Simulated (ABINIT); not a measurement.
Here is an ABINIT 10.8.3 (patched build) calculation.

Contents of run.abi:

```
# Pseudopotentials
pp_dirpath "./"
pseudos "Ta.upf, N.upf"

# Structure
acell 3*1.0 Angstrom
rprim
     0.0000000000     2.2083708300     2.2083708300
     2.2083708300     0.0000000000     2.2083708300
     2.2083708300     2.2083708300     0.0000000000
ntypat 2
znucl 73 7
natom 2
typat 1 2
xred
     0.5000000000     0.5000000000     0.5000000000
     0.0000000000     0.0000000000     0.0000000000
chkprim 0
chksymtnons 0
tolsym 1.0e-6

# Plane-wave basis
ecut 42.0

# k points
kptopt 1
ngkpt 8 8 8
nshiftk 1
shiftk 0.0 0.0 0.0

# Exchange and correlation
ixc 11

# Bands and occupations
nband 13
occopt 3
tsmear 0.00183747

# SCF cycle
nstep 100
tolvrs 1.0e-10

# Output
iomode 3
prtwf 0
prteig 0
prtebands 0
enunit 2
prtden 1
prtvha 1
prtvclmb 1
prtpot 1
prtelf 1
```

Potentials or basis: PseudoDojo NC SR PBE v0.4.1 standard.

Launch:

```bash
$ abinit run.abi > log 2>&1
```

Problem. Estimate the pressure.

Solution. 0.0 GPa.

Problem. Estimate the band gap on the k mesh.

Solution. None (metal or under the smearing width).

The run has no spin-orbit coupling, so splittings on Ta are missing.

Run time: the PBE single point behind this (2 atoms in its input) took 26 s of wall time on one thread of Arm Neoverse V1. The host was shared with other jobs, which can slow a run.
